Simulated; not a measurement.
# C₂H₉FSi₂: single points with varied inputs, part 2 of 2

Gaussian basis; the settings change from run to run.

### 9 wPBEh/cc-pVTZ-DK

Options: high accuracy.

in.yaml reads:

```yaml
crystal:
  periodic: [false, false, false]
  atoms:
    - {symbol: C, position_ang: [-0.840219, 0.583676, 2.202604]}
    - {symbol: Si, position_ang: [0.409131, 0.286740, 0.844566]}
    - {symbol: C, position_ang: [-0.426988, -0.265895, -0.744123]}
    - {symbol: Si, position_ang: [0.717880, -0.585934, -2.162079]}
    - {symbol: F, position_ang: [-0.120693, -1.050036, -3.449504]}
    - {symbol: H, position_ang: [-0.344801, 0.903829, 3.122135]}
    - {symbol: H, position_ang: [-1.402186, -0.327761, 2.420225]}
    - {symbol: H, position_ang: [-1.552040, 1.360484, 1.913183]}
    - {symbol: H, position_ang: [1.382596, -0.758178, 1.269660]}
    - {symbol: H, position_ang: [1.177669, 1.535538, 0.579799]}
    - {symbol: H, position_ang: [-1.148081, 0.504083, -1.041998]}
    - {symbol: H, position_ang: [-0.993895, -1.180912, -0.536953]}
    - {symbol: H, position_ang: [1.671593, -1.678114, -1.845851]}
    - {symbol: H, position_ang: [1.456936, 0.643377, -2.542866]}
basis:
  gaussian: {orbitals: cc-pVTZ-DK}
hamiltonian: {xc: {name: wPBEh}}
accuracy: high
output: {forces: true}
```

The run is started by

```console
$ dft run in.yaml --threads 4 --pin off --events-out ev --progress --plain --max-ram 10444MiB
```

The log of the run, cut to the lines that bear on the results:

```text
Functional definition: wPBEh
  name "wPBEh"
  cite "Heyd, Scuseria & Ernzerhof, J. Chem. Phys. 118, 8207 (2003) doi:10.1063/1.1564060"
  cite "Krukau, Vydrov, Izmaylov & Scuseria, J. Chem. Phys. 125, 224106 (2006) doi:10.1063/1.2404663"
  cite "Heyd & Scuseria, J. Chem. Phys. 120, 7274 (2004) doi:10.1063/1.1668634"
  cite "Ernzerhof & Perdew, J. Chem. Phys. 109, 3313 (1998) doi:10.1063/1.476928"
  cite "Perdew, Burke & Ernzerhof, Phys. Rev. Lett. 77, 3865 (1996) doi:10.1103/PhysRevLett.77.3865"
  parent pbe
[...]
5116 factors; integrals over basis functions are off by at most 2.1e-8 eV
129 factors; integrals over basis functions are off by at most 1.5e-9 eV
[...]
mean field -20723.22003321 eV, -761.5642895175 hartree, gradient 8.8e-8 eV, S^2 0.000000; 0 other end points of the search recorded, 0 dependent functions left out
[...]
Atom 4 at    -0.120693    -1.050036    -3.449504 Å, force    -0.165272    -0.092567    -0.257271 eV/Å
Atom 5 at    -0.344801     0.903829     3.122135 Å, force    -0.023142    -0.011375    -0.031169 eV/Å
Atom 6 at    -1.402186    -0.327761     2.420225 Å, force     0.017826     0.036311    -0.003347 eV/Å
Atom 7 at    -1.552040     1.360484     1.913183 Å, force     0.023522    -0.028871     0.016171 eV/Å
Atom 8 at     1.382596    -0.758178     1.269660 Å, force     0.028359    -0.022173     0.011995 eV/Å
Atom 9 at     1.177669     1.535538     0.579799 Å, force     0.023780     0.029398    -0.003452 eV/Å
Atom 10 at    -1.148081     0.504083    -1.041998 Å, force     0.022781    -0.038207     0.012596 eV/Å
Atom 11 at    -0.993895    -1.180912    -0.536953 Å, force     0.015429     0.042029    -0.011499 eV/Å
Atom 12 at     1.671593    -1.678114    -1.845851 Å, force     0.023894    -0.022689     0.005782 eV/Å
Atom 13 at     1.456936     0.643377    -2.542866 Å, force     0.019450     0.025742    -0.008823 eV/Å
Dipole moment:    -0.164522     0.101386     0.386645 e Å
```

Run time: 24 s. Hardware: 4 threads of Intel Xeon Platinum 8488C, shared host; peak memory 2.6 GiB.

Largest force 0.319 eV/Å, dipole 2.08 D.

### 10 rPW86-PBE/def2-SVP

in.yaml: that of step 9 with these lines changed.

```diff
@@ -18,5 +18,4 @@
 basis:
-  gaussian: {orbitals: cc-pVTZ-DK}
-hamiltonian: {xc: {name: wPBEh}}
-accuracy: high
+  gaussian: {orbitals: def2-SVP}
+hamiltonian: {xc: {name: rPW86-PBE}}
 output: {forces: true}
```

Launched as before.

The log of the run, cut to the lines that bear on the results:

```text
Functional definition: rPW86-PBE
  name "rPW86-PBE"
  cite "Murray, Lee & Langreth, J. Chem. Theory Comput. 5, 2754 (2009) doi:10.1021/ct900365q"
  cite "Perdew, Burke & Ernzerhof, Phys. Rev. Lett. 77, 3865 (1996) doi:10.1103/PhysRevLett.77.3865"
  parent pbe
[...]
1378 factors; their error is unknown
[...]
mean field -20711.83024592 eV, -761.1457225549 hartree, gradient 3.6e-5 eV, S^2 0.000000; 0 other end points of the search recorded, 0 dependent functions left out
[...]
reference -20711.83036199 eV, -761.1457268203 hartree; 29, 29 occupied and 94, 94 virtual orbitals, 1378 factors
Total energy: -20711.83036199 eV, -761.1457268203 hartree
Atom 0 at    -0.840219     0.583676     2.202604 Å, force     0.038078    -0.004006    -0.024474 eV/Å
Atom 1 at     0.409131     0.286740     0.844566 Å, force     0.189502     0.040619     0.079464 eV/Å
[...]
Atom 4 at    -0.120693    -1.050036    -3.449504 Å, force    -0.816888    -0.450548    -1.248780 eV/Å
Atom 5 at    -0.344801     0.903829     3.122135 Å, force     0.209128     0.144768     0.420040 eV/Å
Atom 6 at    -1.402186    -0.327761     2.420225 Å, force    -0.256767    -0.401207     0.109256 eV/Å
Atom 7 at    -1.552040     1.360484     1.913183 Å, force    -0.323346     0.347688    -0.115734 eV/Å
Atom 8 at     1.382596    -0.758178     1.269660 Å, force     0.183744    -0.186213     0.080025 eV/Å
Atom 9 at     1.177669     1.535538     0.579799 Å, force     0.146847     0.226563    -0.044071 eV/Å
Atom 10 at    -1.148081     0.504083    -1.041998 Å, force    -0.317848     0.313760    -0.127007 eV/Å
Atom 11 at    -0.993895    -1.180912    -0.536953 Å, force    -0.254436    -0.379945     0.080919 eV/Å
Atom 12 at     1.671593    -1.678114    -1.845851 Å, force     0.193955    -0.199143     0.105235 eV/Å
Atom 13 at     1.456936     0.643377    -2.542866 Å, force     0.152142     0.253485    -0.030777 eV/Å
Dipole moment:    -0.176914     0.094065     0.366033 e Å
```

Run time: 2.7 s. Hardware: 4 threads of Intel Xeon Platinum 8488C, shared host.

Largest force 1.559 eV/Å, dipole 2.00 D.

### 11 The runs in one table

| level | charge | multiplicity | geometry | functions | energy (eV) | time |
| --- | --- | --- | --- | --- | --- | --- |
| BHLYP/cc-pVTZ | 0 | 1 | relaxed | 284 | -20695.914 | 4.7 s |
| wB97X/aug-cc-pVTZ | 0 | 3 | relaxed, point charge | 445 | -20689.002 | 2.8 min |
| revPBE0/cc-pVTZ-DK | 0 | 1 | shaken | 284 | -20728.489 | 17 s |
| r2SCAN/cc-pVDZ | 1 | 2 | relaxed, point charge | 123 | -20679.564 | 12 s |
| revPBE/6-31G | 0 | 1 | shaken | 71 | -20682.416 | 0.7 s |
| r2SCAN50/aug-pcseg-2 | 0 | 1 | shaken | 445 | -20690.954 | 14 s |
| PBE0-DH/aug-cc-pVDZ | 0 | 1 | relaxed | 204 | -20682.048 | 22 s |
| wPBEh/cc-pVTZ-DK | 0 | 1 | relaxed | 284 | -20723.220 | 24 s |
| rPW86-PBE/def2-SVP | 0 | 1 | relaxed | 123 | -20711.830 | 2.7 s |

### 12 Summary of results

This closing draws on all 2 parts.

| quantity | value |
| --- | --- |
| runs | 9 |
| quickest | revPBE/6-31G, 0.7 s |
| slowest | wB97X/aug-cc-pVTZ, 2.8 min |
| spread of total energies, same state and geometry | 41.2 eV |
| dipole, same state and geometry | 2.00 to 2.14 D |

Run time spans a factor of 237, from revPBE/6-31G to wB97X/aug-cc-pVTZ. The jobs differ in tasks and options as well as level. Total energies at one charge and spin differ by 41 eV between levels, so only differences within one level mean anything. Some of these runs are scalar-relativistic and others not, which shifts the totals of all-electron atoms past neon by several eV an atom and more; core potentials, where a basis has them, take the core out of the total altogether. At the PBE0-D4/def2-TZVP geometry and in the same state, the sound runs without point charges leave forces up to 1.56 eV/Å (rPW86-PBE/def2-SVP), against 5.5 eV/Å where the atoms were moved. At that geometry and state the dipole changes by 7 % between the lowest and highest value.
